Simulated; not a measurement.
# AuCl: one candidate structure, part 3 of 3

Aim: relax AuCl from this start, structure listed in a database for this formula (P4_2/ncm, No. 138), and see where it ends.

DFT r2SCAN, scalar-relativistic, plane waves, PAW. The steps go on from the part before.

### Step 4. Changed: ecutwfc 51.4 Ry, accuracy high

File input.yaml:

```yaml
crystal:
  lattice:
    - [4.2969905032, 0.0, 0.0]
    - [0.0, 4.2969905032, 0.0]
    - [0.0, 0.0, 11.346766237]
  atoms:
    - { symbol: Au, position: [0.25, 0.75, 0.75] }
    - { symbol: Au, position: [0.75, 0.75, 0.25] }
    - { symbol: Au, position: [0.25, 0.25, 0.25] }
    - { symbol: Au, position: [0.75, 0.25, 0.75] }
    - { symbol: Cl, position: [0.5, 0.0, 0.9060500276] }
    - { symbol: Cl, position: [0.5, 0.0, 0.4060500276] }
    - { symbol: Cl, position: [0.0, 0.5, 0.0939499724] }
    - { symbol: Cl, position: [0.0, 0.5, 0.5939499724] }
basis:
  ecutwfc: "51.4 Ry"
kpoints:
  mp_grid: { grid: [6, 6, 4] }
hamiltonian:
  xc: r2scan
scf:
  occupations: { method: gaussian, width: 0.02 }
output:
  forces: true
  eigenvalues: true
  stress: true
accuracy: high
```

Launch:

```sh
$ dft run input.yaml --threads 1 --pin off --max-ram 2560MiB --backend cpu --events-out ev --progress --plain --runs-dir out
```

Output, cut to the lines that bear on the results:

```text
Warning: RAYON_NUM_THREADS=1 ignored (pool sized by the plan → 1); use --threads N
[...]
Pseudopotentials: kind: paw
Pseudopotential: Au, paw, valence charge 19, recommended cutoff 500 eV (meta_gga), Au.paw
Pseudopotential: Cl, paw, valence charge 7, recommended cutoff 500 eV (meta_gga), Cl.paw
Functional definition: r2SCAN
[...]
Crystal: 8 atoms, lattice volume = 209.508 Å³
[...]
  atom   5  Cl     0.00000000     0.00000000    -0.00764356
  atom   6  Cl     0.00000000    -0.00000000    -0.00764356
  atom   7  Cl     0.00000000    -0.00000000     0.00764356
  atom   8  Cl     0.00000000     0.00000000     0.00764356
[...]
--- Stress (GPa, compression-positive) ---
       -0.010971       0.000000       0.000000
        0.000000      -0.010971       0.000000
        0.000000       0.000000      -0.038526
  P = ⅓ Tr σ = -0.0202 GPa (-0.202 kbar)
--- Band table (eV; the first three rows and the last of 30) ---
[...]
```

Wall time 2.2 min (1 thread of Arm Neoverse V1, shared host); peak memory 2.1 GiB.

| run | ending | energy change | pressure (GPa) | gap (eV) | force (eV/Å) | cycles | time |
| --- | --- | --- | --- | --- | --- | --- | --- |
| step 3 | converged | 0 | 0.0 | 2.21 | 0.01 | - | 5.7 min |
| variant | converged | -1.0 meV/atom | 0.0 | 2.21 | 0.01 | 9 | 2.2 min |

Changing the cutoff and accuracy level moves the energy by -1.0 meV/atom.

### Step 5. Results

This closing draws on all 3 parts. Changes of volume or cell count from the first structure of part 1.

Formation energies count from the elements, computed with the same settings in runs not shown here.

```
                          quantity                                                                       value
                              cell  a = 4.297 Å, b = 4.297 Å, c = 11.347 Å, α = 90.00°, β = 90.00°, γ = 90.00°
                       space group                                                          P4_2/ncm (No. 138)
                            volume                                                               26.19 Å³/atom
                   gap on the mesh                                                                     2.21 eV
formation energy from the elements                                                              -0.308 eV/atom
```

**Reading.** The space group stayed P4_2/ncm, and from the first guess the volume went from 26.37 to 26.19 Å³/atom. With -0.31 eV/atom it lies under the elements, which doesn't yet make it stable against other compounds of them. These runs have no spin-orbit coupling; with Au it would split and shift bands.

The gaps are Kohn-Sham values of a semilocal functional, not quasiparticle or optical gaps. Such gaps usually fall short of the measured ones.
